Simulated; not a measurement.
# Al4Ni3Pt: properties of a relaxed candidate, part 2 of 3

This session takes a relaxed cell of Al4Ni3Pt and sets out to compute bands, density of states and charges, tighten the relaxation, test it by its phonons and repeat the electronic structure at other levels of theory.

DFT PBE, scalar-relativistic, plane waves, PAW. Earlier steps stand in the parts before.

### 5 A stricter relaxation, on the response runs' mesh and smearing

Input file input.yaml:

```yaml
crystal:
  lattice:
    - [5.8752370891, 0.0, 0.0]
    - [0.0, 5.8752370891, 0.0]
    - [0.0, 0.0, 2.9682233474]
  atoms:
    - { symbol: Al, position: [0.7401163094, 0.2598836906, 0.5] }
    - { symbol: Al, position: [0.7401163094, 0.7401163094, 0.5] }
    - { symbol: Al, position: [0.2598836906, 0.2598836906, 0.5] }
    - { symbol: Al, position: [0.2598836906, 0.7401163094, 0.5] }
    - { symbol: Ni, position: [0.0, 0.5, 0.0] }
    - { symbol: Ni, position: [0.5, 0.5, 0.0] }
    - { symbol: Ni, position: [0.5, 0.0, 0.0] }
    - { symbol: Pt, position: [0.0, 0.0, 0.0] }
basis:
  ecutwfc: 420
kpoints:
  mp_grid: { grid: [6, 6, 16] }
hamiltonian:
  xc: pbe
scf:
  occupations: { method: fermi_dirac, width: 0.15 }
output:
  forces: true
  stress: true
  eigenvalues: true
relax:
  adjacent_minimum: "off"
  f_tol: 0.001
  max_steps: 60
  cell: { stress_tol: 0.01 }
```

The run is started by

```
$ dft run input.yaml --threads 1 --pin off --max-ram 2560MiB --backend cpu --events-out ev --progress --plain --runs-dir out
```

The program printed:

```text
Warning: RAYON_NUM_THREADS=1 ignored (pool sized by the plan → 1); use --threads N
band count auto-derived: 52 (N_el = 84.0; filled up to band 42; 51 by the electrons, moments and atoms)
Engine: dft, x86_64-unknown-linux-gnu
Pseudopotentials: kind: paw
Pseudopotential: Al, paw, valence charge 3, recommended cutoff 420 eV (normal), Al.paw
Pseudopotential: Ni, paw, valence charge 18, recommended cutoff 420 eV (normal), Ni.paw
Pseudopotential: Pt, paw, valence charge 18, recommended cutoff 420 eV (normal), Pt.paw
Functional definition: PBE
  parameter kappa = 0.804
  parameter beta = 0.06672455060314922
  exchange = pbe_x(kappa = kappa, mu = beta*pi^2/3)
  correlation = pbe_c(beta = beta)
Crystal: 8 atoms, lattice volume = 102.458 Å³
Basis set: ecut = 420 eV, 1965 PW (Γ), exchange–correlation on 80×80×40 points (8 copies of the dense FFT grid, shifted against one another)
Bands: 52, of which v1, the nominal top of the filled ones, is band 42 counted from 1 (41 counted from 0)
Symmetry: 16 space group operations
Space group: P4/mmm (ITA 123), of the structure as read, at distance tolerance 4.7e-5 Å
k-points: 90 of 576
Non-local potential: Al, projectors of the file, l = 0: 2, l = 1: 2, l = 2: 1
Non-local potential: Ni, projectors of the file, l = 0: 3, l = 1: 2, l = 2: 3, l = 3: 1
Non-local potential: Pt, projectors of the file, l = 0: 3, l = 1: 2, l = 2: 2, l = 3: 1
PAW form: soft (Blöchl's): semilocal exchange-correlation on the pseudo side does not see the compensation charge
PAW one-centre angular grid: Al, 110 points (default); XC on 64 Gauss nodes
PAW one-centre angular grid: Ni, 590 points (default); XC on 64 Gauss nodes
PAW one-centre angular grid: Pt, 590 points (default); XC on 64 Gauss nodes
Initial density: superposition of atomic densities (neutral atoms: chi_scale 0, normalization atom), corrected by the library's trained network
Initial wavefunctions: pseudopotential atomic-orbital guess
Functional: x = pbe(κ = 0.804, μ = 0.2195149727645171), c = pbe(β = 0.06672455060314922)
SCF iter   1: F=—  HF=-32198.035793 eV  |F-HF|=—  |Δ(HF+E_count)|=         —  Δρ=2.04e-3  dr2=4.86e-3  ethr=1.77e-3  ⟨swp⟩=8.0  Hψ=19508  notcnv=0  defer=29
preconditioner: auto → Kerker (q_TF=auto, 2.639 Å⁻¹)  [metal: Δε(μ)=0.005 eV  Ē_g=7.216 eV  σ=0.150 eV  W_gap=0.01  n_scr=38 (ndim 8)  ℏωp=26.5 eV  f_vac=0.000  D(μ)=3.38/eV (n_scr^D=30)]
SCF iter   2: F=—  HF=-32198.035314 eV  |F-HF|=—  |Δ(HF+E_count)|=   4.79e-4  Δρ=1.61e-3  dr2=3.00e-3  ethr=5.79e-6  ⟨swp⟩=2.0  Hψ=7909  notcnv=0  defer=30
SCF iter   3: F=—  HF=-32198.035117 eV  |F-HF|=—  |Δ(HF+E_count)|=   1.97e-4  Δρ=7.72e-4  dr2=7.03e-4  ethr=3.57e-6  ⟨swp⟩=2.2  Hψ=5899  notcnv=0  defer=30
SCF iter   4: F=—  HF=-32198.035028 eV  |F-HF|=—  |Δ(HF+E_count)|=   8.94e-5  Δρ=4.15e-4  dr2=1.59e-4  ethr=8.37e-7  ⟨swp⟩=1.1  Hψ=4640  notcnv=0  defer=30
SCF iter   5: F=—  HF=-32198.035011 eV  |F-HF|=—  |Δ(HF+E_count)|=   1.63e-5  Δρ=1.86e-4  dr2=3.59e-5  ethr=1.89e-7  ⟨swp⟩=1.1  Hψ=4724  notcnv=0  defer=30
SCF iter   6: F=—  HF=-32198.034852 eV  |F-HF|=—  |Δ(HF+E_count)|=   1.59e-4  Δρ=7.06e-5  dr2=3.92e-6  ethr=4.27e-8  ⟨swp⟩=1.3  Hψ=4759  notcnv=0  defer=30
SCF iter   7: F=—  HF=-32198.034852 eV  |F-HF|=—  |Δ(HF+E_count)|=   3.28e-7  Δρ=1.17e-5  dr2=1.34e-7  ethr=4.67e-9  ⟨swp⟩=2.0  Hψ=5479  notcnv=0  defer=30
SCF iter   8: F=-32198.034852 eV  HF=-32198.034852 eV  |F-HF|=1.86e-8  |Δ(HF+E_count)|=   1.12e-8  Δρ=5.37e-6  dr2=1.93e-8  ethr=1.19e-10  ⟨swp⟩=6.5  Hψ=18114  notcnv=0
SCF 1 converged in 8 iterations: F = -32198.034852 eV  dr2 = 1.93e-8
relax step   1: F+E_penalty+E_count = -32198.03485188 eV  Δ(F+E_penalty+E_count) = +0.000e0 eV  max|allowed force component| = 7.492e-4 eV/Å  Δτ_max = 0.0000 Å  P = +0.174 GPa  Ω = 102.458 Å³  (8 SCF iters, dr2 threshold 1.00e-7 eV, accepted)
Crystal: 8 atoms, lattice volume = 102.549 Å³
Initial density: handed on by an earlier stage of this run
Initial wavefunctions: those handed on with the density
iter 1 solved again at ethr=1.32e-7 eV; its pass at ethr=3.10e-3 eV (dr2=1.11e-4 eV) is discarded
SCF iter   1: F=—  HF=-32198.035067 eV  |F-HF|=—  |Δ(HF+E_count)|=         —  Δρ=2.15e-4  dr2=1.15e-4  ethr=1.32e-7  ⟨swp⟩=2.3  Hψ=20236  notcnv=0
preconditioner: auto → Kerker (q_TF=auto, 2.639 Å⁻¹)  [metal: Δε(μ)=0.012 eV  Ē_g=7.209 eV  σ=0.150 eV  W_gap=0.02  n_scr=38 (ndim 8)  ℏωp=26.4 eV  f_vac=0.000  D(μ)=3.37/eV (n_scr^D=30)]
SCF iter   2: F=—  HF=-32198.034893 eV  |F-HF|=—  |Δ(HF+E_count)|=   1.74e-4  Δρ=1.00e-4  dr2=3.63e-5  ethr=1.32e-7  ⟨swp⟩=1.0  Hψ=4680  notcnv=0
SCF iter   3: F=—  HF=-32198.034888 eV  |F-HF|=—  |Δ(HF+E_count)|=   4.70e-6  Δρ=3.21e-5  dr2=3.26e-6  ethr=4.32e-8  ⟨swp⟩=1.1  Hψ=4741  notcnv=0
SCF iter   4: F=—  HF=-32198.034888 eV  |F-HF|=—  |Δ(HF+E_count)|=   4.68e-7  Δρ=2.13e-5  dr2=3.22e-7  ethr=3.88e-9  ⟨swp⟩=1.7  Hψ=5142  notcnv=0
iter 5 did not close the SCF: its close was put off for the readings that it lacked (scf_convergence_deferred on its scf_iter line)
SCF iter   5: F=-32198.034888 eV  HF=-32198.034888 eV  |F-HF|=2.52e-8  |Δ(HF+E_count)|=   6.86e-8  Δρ=4.35e-6  dr2=2.91e-8  ethr=3.83e-10  ⟨swp⟩=2.0  Hψ=6851  notcnv=0
SCF iter   6: F=-32198.034888 eV  HF=-32198.034888 eV  |F-HF|=1.11e-9  |Δ(HF+E_count)|=   5.97e-9  Δρ=1.09e-6  dr2=1.44e-9  ethr=3.46e-11  ⟨swp⟩=2.2  Hψ=14486  notcnv=0
the search or the solves at the SCF's close seem to have found levels that the self-consistency loop had missed (the run counts 1). By its estimate they hold under 1e-12 electrons; where the run keeps them, the occupations were computed again with them
SCF 2 converged in 6 iterations: F = -32198.034888 eV  dr2 = 1.44e-9
relax step   2: F+E_penalty+E_count = -32198.03488771 eV  Δ(F+E_penalty+E_count) = -3.583e-5 eV  max|allowed force component| = 3.521e-3 eV/Å  Δτ_max = 0.0001 Å  P = +0.027 GPa  Ω = 102.549 Å³  energy of the carried Pulay correction = -3.580e-5 eV  (6 SCF iters, dr2 threshold 1.29e-7 eV, accepted)
Crystal: 8 atoms, lattice volume = 102.577 Å³
iter 1 solved again at ethr=4.10e-8 eV; its pass at ethr=3.10e-3 eV (dr2=3.44e-5 eV) is discarded
SCF iter   1: F=—  HF=-32198.035069 eV  |F-HF|=—  |Δ(HF+E_count)|=         —  Δρ=1.29e-4  dr2=3.18e-5  ethr=4.10e-8  ⟨swp⟩=2.0  Hψ=20249  notcnv=0
preconditioner: auto → Kerker (q_TF=auto, 2.639 Å⁻¹)  [metal: Δε(μ)=0.003 eV  Ē_g=7.211 eV  σ=0.150 eV  W_gap=0.00  n_scr=38 (ndim 8)  ℏωp=26.4 eV  f_vac=0.000  D(μ)=3.37/eV (n_scr^D=30)]
SCF iter   2: F=—  HF=-32198.034912 eV  |F-HF|=—  |Δ(HF+E_count)|=   1.57e-4  Δρ=6.41e-5  dr2=1.13e-5  ethr=3.78e-8  ⟨swp⟩=1.0  Hψ=4680  notcnv=0
SCF iter   3: F=—  HF=-32198.034897 eV  |F-HF|=—  |Δ(HF+E_count)|=   1.53e-5  Δρ=1.98e-5  dr2=1.13e-6  ethr=1.34e-8  ⟨swp⟩=1.1  Hψ=4707  notcnv=0
SCF iter   4: F=—  HF=-32198.034897 eV  |F-HF|=—  |Δ(HF+E_count)|=   1.26e-7  Δρ=1.29e-5  dr2=1.25e-7  ethr=1.35e-9  ⟨swp⟩=1.4  Hψ=4887  notcnv=0
SCF iter   5: F=—  HF=-32198.034897 eV  |F-HF|=—  |Δ(HF+E_count)|=   2.60e-8  Δρ=3.54e-6  dr2=1.28e-8  ethr=1.49e-10  ⟨swp⟩=2.0  Hψ=8340  notcnv=0
SCF iter   6: F=-32198.034897 eV  HF=-32198.034897 eV  |F-HF|=5.13e-10  |Δ(HF+E_count)|=   2.06e-9  Δρ=9.21e-7  dr2=6.89e-10  ethr=1.27e-11  ⟨swp⟩=4.0  Hψ=15849  notcnv=0
SCF 3 converged in 6 iterations: F = -32198.034897 eV  dr2 = 6.89e-10
relax step   3: F+E_penalty+E_count = -32198.03489660 eV  Δ(F+E_penalty+E_count) = -8.885e-6 eV  max|allowed force component| = 7.724e-4 eV/Å  Δτ_max = 0.0004 Å  P = -0.014 GPa  Ω = 102.577 Å³  energy of the carried Pulay correction = -4.617e-5 eV  (6 SCF iters, dr2 threshold 1.07e-8 eV, accepted)
Crystal: 8 atoms, lattice volume = 102.576 Å³
iter 1 solved again at ethr=9.38e-9 eV; its pass at ethr=3.10e-3 eV (dr2=7.88e-6 eV) is discarded
SCF iter   1: F=—  HF=-32198.035074 eV  |F-HF|=—  |Δ(HF+E_count)|=         —  Δρ=9.98e-5  dr2=3.36e-6  ethr=9.38e-9  ⟨swp⟩=2.6  Hψ=20571  notcnv=0
preconditioner: auto → Kerker (q_TF=auto, 2.639 Å⁻¹)  [metal: Δε(μ)=0.027 eV  Ē_g=7.217 eV  σ=0.150 eV  W_gap=0.05  n_scr=38 (ndim 8)  ℏωp=26.4 eV  f_vac=0.000  D(μ)=3.37/eV (n_scr^D=30)]
SCF iter   2: F=—  HF=-32198.034906 eV  |F-HF|=—  |Δ(HF+E_count)|=   1.68e-4  Δρ=5.31e-5  dr2=1.09e-6  ethr=4.00e-9  ⟨swp⟩=2.0  Hψ=6354  notcnv=0
SCF iter   3: F=—  HF=-32198.034906 eV  |F-HF|=—  |Δ(HF+E_count)|=   2.04e-7  Δρ=5.26e-6  dr2=2.77e-8  ethr=1.30e-9  ⟨swp⟩=2.0  Hψ=6297  notcnv=0
SCF iter   4: F=—  HF=-32198.034906 eV  |F-HF|=—  |Δ(HF+E_count)|=  3.35e-10  Δρ=1.91e-6  dr2=3.05e-9  ethr=3.29e-11  ⟨swp⟩=2.2  Hψ=7104  notcnv=0
iter 5 did not close the SCF: its close was put off for the readings that it lacked (scf_convergence_deferred on its scf_iter line)
SCF iter   5: F=-32198.034906 eV  HF=-32198.034906 eV  |F-HF|=1.14e-9  |Δ(HF+E_count)|=  5.31e-10  Δρ=1.03e-6  dr2=1.10e-9  ethr=3.63e-12  ⟨swp⟩=2.0  Hψ=8007  notcnv=0
SCF iter   6: F=-32198.034906 eV  HF=-32198.034906 eV  |F-HF|=2.91e-11  |Δ(HF+E_count)|=  1.24e-10  Δρ=1.93e-7  dr2=5.92e-11  ethr=1.31e-12  ⟨swp⟩=2.9  Hψ=15127  notcnv=0
SCF 4 converged in 6 iterations: F = -32198.034906 eV  dr2 = 5.92e-11
relax step   4: F+E_penalty+E_count = -32198.03490590 eV  Δ(F+E_penalty+E_count) = -9.304e-6 eV  max|allowed force component| = 3.851e-4 eV/Å  Δτ_max = 0.0001 Å  P = -0.011 GPa  Ω = 102.576 Å³  energy of the carried Pulay correction = -4.487e-5 eV  (6 SCF iters, dr2 threshold 1.65e-9 eV, accepted)
Crystal: 8 atoms, lattice volume = 102.570 Å³
iter 1 solved again at ethr=3.58e-10 eV; its pass at ethr=3.10e-3 eV (dr2=3.00e-7 eV) is discarded
SCF iter   1: F=—  HF=-32198.035078 eV  |F-HF|=—  |Δ(HF+E_count)|=         —  Δρ=1.63e-5  dr2=2.65e-7  ethr=3.58e-10  ⟨swp⟩=2.0  Hψ=20257  notcnv=0
preconditioner: auto → Kerker (q_TF=auto, 2.639 Å⁻¹)  [metal: Δε(μ)=0.028 eV  Ē_g=7.217 eV  σ=0.150 eV  W_gap=0.05  n_scr=38 (ndim 8)  ℏωp=26.4 eV  f_vac=0.000  D(μ)=3.37/eV (n_scr^D=30)]
SCF iter   2: F=—  HF=-32198.034909 eV  |F-HF|=—  |Δ(HF+E_count)|=   1.70e-4  Δρ=8.41e-6  dr2=8.64e-8  ethr=3.15e-10  ⟨swp⟩=2.0  Hψ=7152  notcnv=0
SCF iter   3: F=—  HF=-32198.034909 eV  |F-HF|=—  |Δ(HF+E_count)|=   1.28e-8  Δρ=2.02e-6  dr2=6.08e-9  ethr=1.03e-10  ⟨swp⟩=1.5  Hψ=5048  notcnv=0
SCF iter   4: F=—  HF=-32198.034909 eV  |F-HF|=—  |Δ(HF+E_count)|=  7.09e-10  Δρ=6.84e-7  dr2=7.23e-10  ethr=7.24e-12  ⟨swp⟩=1.6  Hψ=5857  notcnv=0
iter 5 did not close the SCF: its close was put off for the readings that it lacked (scf_convergence_deferred on its scf_iter line)
SCF iter   5: F=-32198.034909 eV  HF=-32198.034909 eV  |F-HF|=2.91e-10  |Δ(HF+E_count)|=  9.09e-11  Δρ=4.74e-7  dr2=2.76e-10  ethr=1.00e-12  ⟨swp⟩=2.0  Hψ=7108  notcnv=0
SCF iter   6: F=-32198.034909 eV  HF=-32198.034909 eV  |F-HF|=0.00e0  |Δ(HF+E_count)|=  2.91e-11  Δρ=8.39e-8  dr2=9.69e-12  ethr=1.00e-12  ⟨swp⟩=3.0  Hψ=15489  notcnv=0
SCF 5 converged in 6 iterations: F = -32198.034909 eV  dr2 = 9.69e-12
relax step   5: F+E_penalty+E_count = -32198.03490865 eV  Δ(F+E_penalty+E_count) = -2.749e-6 eV  max|allowed force component| = 8.283e-5 eV/Å  Δτ_max = 0.0001 Å  P = -0.001 GPa  Ω = 102.570 Å³  energy of the carried Pulay correction = -4.246e-5 eV  (6 SCF iters, dr2 threshold 3.49e-10 eV, accepted)
Initial wavefunctions: pseudopotential atomic-orbital guess (no wavefunctions were taken with the density)
iter 1 solved again at ethr=9.35e-7 eV; its pass at ethr=3.10e-3 eV (dr2=7.85e-4 eV) is discarded
SCF iter   1: F=—  HF=-32198.035110 eV  |F-HF|=—  |Δ(HF+E_count)|=         —  Δρ=5.75e-5  dr2=8.31e-8  ethr=9.35e-7  ⟨swp⟩=2.4  Hψ=28550  notcnv=0
eigensolver tolerance schedule: the retry pair's looser diagonalisation over-reported the residual by 9446.77 of it (diagonalisation noise at an unbounded share of the residual, at the tolerance the schedule requests for it); recorded, not acted on — ethr = c·dr2/N_el stays at c = 1.0e-1
SCF iter   2: F=—  HF=-32198.034951 eV  |F-HF|=—  |Δ(HF+E_count)|=   1.59e-4  Δρ=2.92e-5  dr2=1.93e-8  ethr=9.89e-11  ⟨swp⟩=3.0  Hψ=11011  notcnv=0
SCF iter   3: F=—  HF=-32198.034953 eV  |F-HF|=—  |Δ(HF+E_count)|=   1.67e-6  Δρ=4.37e-6  dr2=7.16e-10  ethr=2.30e-11  ⟨swp⟩=1.0  Hψ=4680  notcnv=0
SCF iter   4: F=—  HF=-32198.034953 eV  |F-HF|=—  |Δ(HF+E_count)|=   3.76e-8  Δρ=3.02e-7  dr2=3.51e-11  ethr=1.00e-12  ⟨swp⟩=1.2  Hψ=4705  notcnv=0
iter 5 did not close the SCF: its close was put off for the readings that it lacked (scf_convergence_deferred on its scf_iter line)
SCF iter   5: F=-32198.034953 eV  HF=-32198.034953 eV  |F-HF|=0.00e0  |Δ(HF+E_count)|=  2.91e-11  Δρ=7.72e-8  dr2=2.99e-12  ethr=1.00e-12  ⟨swp⟩=1.0  Hψ=4680  notcnv=0
iter 6 did not close the SCF: its close was put off for the readings that it lacked (scf_convergence_deferred on its scf_iter line)
SCF iter   6: F=-32198.034953 eV  HF=-32198.034953 eV  |F-HF|=7.28e-12  |Δ(HF+E_count)|=    0.00e0  Δρ=4.36e-8  dr2=1.25e-12  ethr=1.00e-12  ⟨swp⟩=1.0  Hψ=4680  notcnv=0
iter 7 did not close the SCF: its close was put off for the readings that it lacked (scf_convergence_deferred on its scf_iter line)
SCF iter   7: F=-32198.034953 eV  HF=-32198.034953 eV  |F-HF|=1.09e-11  |Δ(HF+E_count)|=  3.64e-12  Δρ=7.14e-9  dr2=1.09e-13  ethr=1.00e-12  ⟨swp⟩=1.0  Hψ=4680  notcnv=0
iter 8 did not close the SCF: its close was put off for the readings that it lacked (scf_convergence_deferred on its scf_iter line)
SCF iter   8: F=-32198.034953 eV  HF=-32198.034953 eV  |F-HF|=1.46e-11  |Δ(HF+E_count)|=  3.64e-12  Δρ=3.83e-9  dr2=2.23e-14  ethr=1.00e-12  ⟨swp⟩=1.0  Hψ=4680  notcnv=0
SCF iter   9: F=-32198.034953 eV  HF=-32198.034953 eV  |F-HF|=1.46e-11  |Δ(HF+E_count)|=  7.28e-12  Δρ=2.27e-9  dr2=6.22e-15  ethr=1.00e-12  ⟨swp⟩=3.1  Hψ=15803  notcnv=0
SCF 6 converged in 9 iterations: F = -32198.034953 eV  dr2 = 6.22e-15
relax step   6: F+E_penalty+E_count = -32198.03495279 eV  Δ(F+E_penalty+E_count) = -4.414e-5 eV  max|allowed force component| = 8.297e-5 eV/Å  Δτ_max = 0.0000 Å  P = -0.001 GPa  Ω = 102.570 Å³  stress off target by 8.20e-4 GPa  SCF on the basis re-selected at this cell (its energy is not comparable with the rows above)  (9 SCF iters)
basis re-selected at this cell: Δ(F+E_penalty+E_count) = -4.414e-5 eV, ΔP = +0.000 GPa vs the last step (what re-selecting the basis moved, of the pressure what is left beyond the Pulay correction that the steps carried, after the strain that the cell walked since its last selection, with what the two solves' SCF thresholds leave and, on support functions, any second-order correction that the steps lacked; it is no measure of the basis error at this ecutwfc). This SCF's stress stands 8.20e-4 GPa from its target on what of the cell is left free (relax.cell.stress_tol is 1.00e-2 GPa) and its largest allowed force component is 8.30e-5 eV/Å (relax.f_tol is 1.00e-3 eV/Å): within both
SCF converged after 9 iterations
Free energy (F): -32198.034953 eV
Harris-Foulkes:  -32198.034953 eV  (|F-HF|=1.46e-11)
Internal energy: -32197.783667 eV  (E = F + TS)
E sigma→0 (E₀):  -32197.909310 eV
Entropy (-TS):   -0.251286 eV (-31.411 meV/atom)
Fermi energy:    14.661241 eV
--- Per-component energies (eV) ---
  E_band       = -1234.704878
  E_kinetic    = 1595.752427
  E_local      = -15614.216859  (includes V_loc(G=0)·N_el)
  E_nonlocal   = 2153.097980
  E_hartree    = 6643.091784
  E_xc         = -681.355414
  E_vxc        = -755.073873  (∫ρ·V_xc dr)
  E_paw        = -16223.908532  (= ΣΔE_a)
  E_vpaw       = -1900.449987  (= ΣTr[D̂ρ^β])
  E_aug_tail   = 0.001866  (compensation charges beyond the density's cutoff)
  E_ewald      = -10070.246919
  E_smearing   = -0.251286  (= −TS)
  E_closure    = -0.000000  (closes the sum)
  Σ components = -32198.034953   (vs F -32198.034953, Δ=0.00e0)
--- Forces (eV/Å), atoms counted from 1 ---
  atom   1  Al    -0.00008297     0.00008297    -0.00000000
  atom   2  Al    -0.00008297    -0.00008297    -0.00000000
  atom   3  Al     0.00008297     0.00008297     0.00000000
  atom   4  Al     0.00008297    -0.00008297     0.00000000
  atom   5  Ni     0.00000000     0.00000000     0.00000000
  atom   6  Ni    -0.00000000    -0.00000000     0.00000000
  atom   7  Ni    -0.00000000     0.00000000     0.00000000
  atom   8  Pt     0.00000000     0.00000000     0.00000000
  max |Σ_I F_I| component: 8.67e-19 eV/Å
--- Stress (GPa, compression-positive) ---
       -0.000820       0.000000      -0.000000
        0.000000      -0.000820      -0.000000
       -0.000000      -0.000000      -0.000527
  P = ⅓ Tr σ = -0.0007 GPa (-0.007 kbar)
--- Band table (eV; the first three rows and the last of 90) ---
  k-point 0: bands = ["-88.7081", "-88.5805", "-88.5805", "-84.4039", "-49.1257", "-49.1166", "-49.1166", "-49.0049", "-49.0049", "-48.9930", "-48.9930", "-48.9746", "-48.9746", "-38.6631", "-38.6631", "-38.5984", "3.4110", "7.1887", "7.5623", "7.7569", "7.7569", "8.3350", "9.4172", "10.6232", "11.2506", "11.2506", "11.4589", "11.7019", "11.7189", "11.7661", "11.7661", "11.9214", "12.4251", "12.4251", "12.5262", "13.0490", "13.0490", "13.0581", "13.1350", "13.1350", "13.6235", "13.9434", "14.0954", "16.0123", "17.3951", "19.2848", "19.6936", "19.6936", "22.1748", "22.1748", "22.7369", "22.9785"]
  k-point 1: bands = ["-88.7081", "-88.5805", "-88.5805", "-84.4037", "-49.1263", "-49.1165", "-49.1165", "-49.0048", "-49.0048", "-48.9936", "-48.9935", "-48.9746", "-48.9746", "-38.6627", "-38.6627", "-38.6029", "3.4828", "7.2793", "7.6229", "7.7817", "7.7817", "8.3708", "9.4662", "10.6443", "11.0156", "11.0156", "11.5001", "11.7054", "11.7295", "11.8730", "11.8730", "11.9348", "12.5322", "12.5638", "12.5638", "13.0350", "13.0350", "13.0615", "13.1106", "13.1106", "13.6246", "13.9426", "14.0927", "16.0154", "17.3967", "18.6742", "19.7961", "19.7961", "21.8828", "21.8828", "22.9115", "23.1330"]
  k-point 2: bands = ["-88.7080", "-88.5804", "-88.5804", "-84.4033", "-49.1280", "-49.1164", "-49.1164", "-49.0047", "-49.0047", "-48.9952", "-48.9952", "-48.9744", "-48.9744", "-38.6615", "-38.6615", "-38.6158", "3.6967", "7.5468", "7.8027", "7.8498", "7.8498", "8.4753", "9.6013", "10.6434", "10.6434", "10.7056", "11.6093", "11.7232", "11.7601", "11.9114", "11.9114", "11.9721", "12.5492", "12.7886", "12.7886", "13.0360", "13.0360", "13.0710", "13.1593", "13.1593", "13.6277", "13.9393", "14.0832", "16.0147", "17.3999", "17.4992", "20.0921", "20.0921", "21.1349", "21.1349", "21.7792", "22.0704"]
  k-point 89: bands = ["-88.7073", "-88.5797", "-88.5797", "-84.3999", "-49.1411", "-49.1146", "-49.1146", "-49.0080", "-49.0080", "-49.0044", "-49.0043", "-48.9734", "-48.9733", "-38.7164", "-38.6523", "-38.6523", "7.7950", "7.7950", "8.7567", "8.9380", "9.0423", "9.1859", "9.9339", "9.9339", "10.4884", "10.4884", "10.6678", "11.4494", "11.5353", "11.6478", "12.3284", "12.3841", "12.5315", "12.5315", "12.6462", "12.6462", "13.2023", "13.2530", "13.2530", "13.5710", "13.8181", "13.9921", "13.9921", "14.2902", "19.1584", "19.1826", "19.4584", "19.5185", "19.8634", "19.8634", "19.9556", "19.9556"]
--- Relaxed structure (5 steps of the walk, 5 accepted, 1 SCFs on fresh bases) ---
  F+E_penalty+E_count = -32198.03495279 eV   max|allowed force component| = 8.297e-5 eV/Å   (the final SCF, on the basis selected at the relaxed cell)
  cell:  # Å, volume = 102.5702 Å³
    - [5.872972859582622, -4.685167659519992e-34, -3.445865246356639e-33]
    - [-4.685167659519992e-34, 5.872972859582622, 7.707856472113534e-34]
    - [-1.725611642121566e-33, 3.894079369389374e-34, 2.973755959729948]
  atoms:
    - { symbol: Al, position: [0.7401652624138549, 0.25983473758614495, 0.5] }
    - { symbol: Al, position: [0.7401652624138549, 0.7401652624138549, 0.5] }
    - { symbol: Al, position: [0.25983473758614495, 0.25983473758614495, 0.5] }
    - { symbol: Al, position: [0.25983473758614495, 0.7401652624138549, 0.5] }
    - { symbol: Ni, position: [2.018380038409103e-21, 0.5, -4.2568722000260885e-36] }
    - { symbol: Ni, position: [0.5, 0.5, -5.7104741617095e-36] }
    - { symbol: Ni, position: [0.5, 1.4417000274350775e-22, -3.253131302641609e-36] }
    - { symbol: Pt, position: [2.0183800384090545e-21, 1.4417000274350594e-22, 6.534657377755956e-36] }
```

Run time: 3 min. Hardware: 1 thread of AMD EPYC 7R43 (Zen 3), shared host; peak memory 0.67 GiB.

The steps of the relaxation:

| step | E - E(step 1) (eV/cell) | largest force component (eV/Å) | pressure (GPa) | volume (Å³) |
| --- | --- | --- | --- | --- |
| 1 | 0.0000 | 0.0007 | 0.17 | 102.46 |
| 2 | 0.0000 | 0.0035 | 0.03 | 102.55 |
| 3 | 0.0000 | 0.0008 | -0.01 | 102.58 |
| 4 | -0.0001 | 0.0004 | -0.01 | 102.58 |
| 5 | -0.0001 | 0.0001 | 0.00 | 102.57 |
| 6 | -0.0001 | 0.0001 | 0.00 | 102.57 |

Step 1 is the start. Step 6 repeats the geometry before it on a plane-wave basis chosen anew for that cell, so its energy need not be comparable with the rows above.

|  | before | after | change |
| --- | --- | --- | --- |
| a (Å) | 5.875 | 5.873 | 0.0 % |
| b (Å) | 5.875 | 5.873 | 0.0 % |
| c (Å) | 2.968 | 2.974 | +0.2 % |
| volume (Å³/atom) | 12.81 | 12.82 | +0.1 % |
| shortest distance (Å) | 2.487 | 2.488 | +0.1 % |
| space group (0.01 Å) | P4/mmm | P4/mmm | same |

Forces and stress were held to the start's 16 operations: a distortion of lower symmetry was not tested.

[end of part 2 of 3]
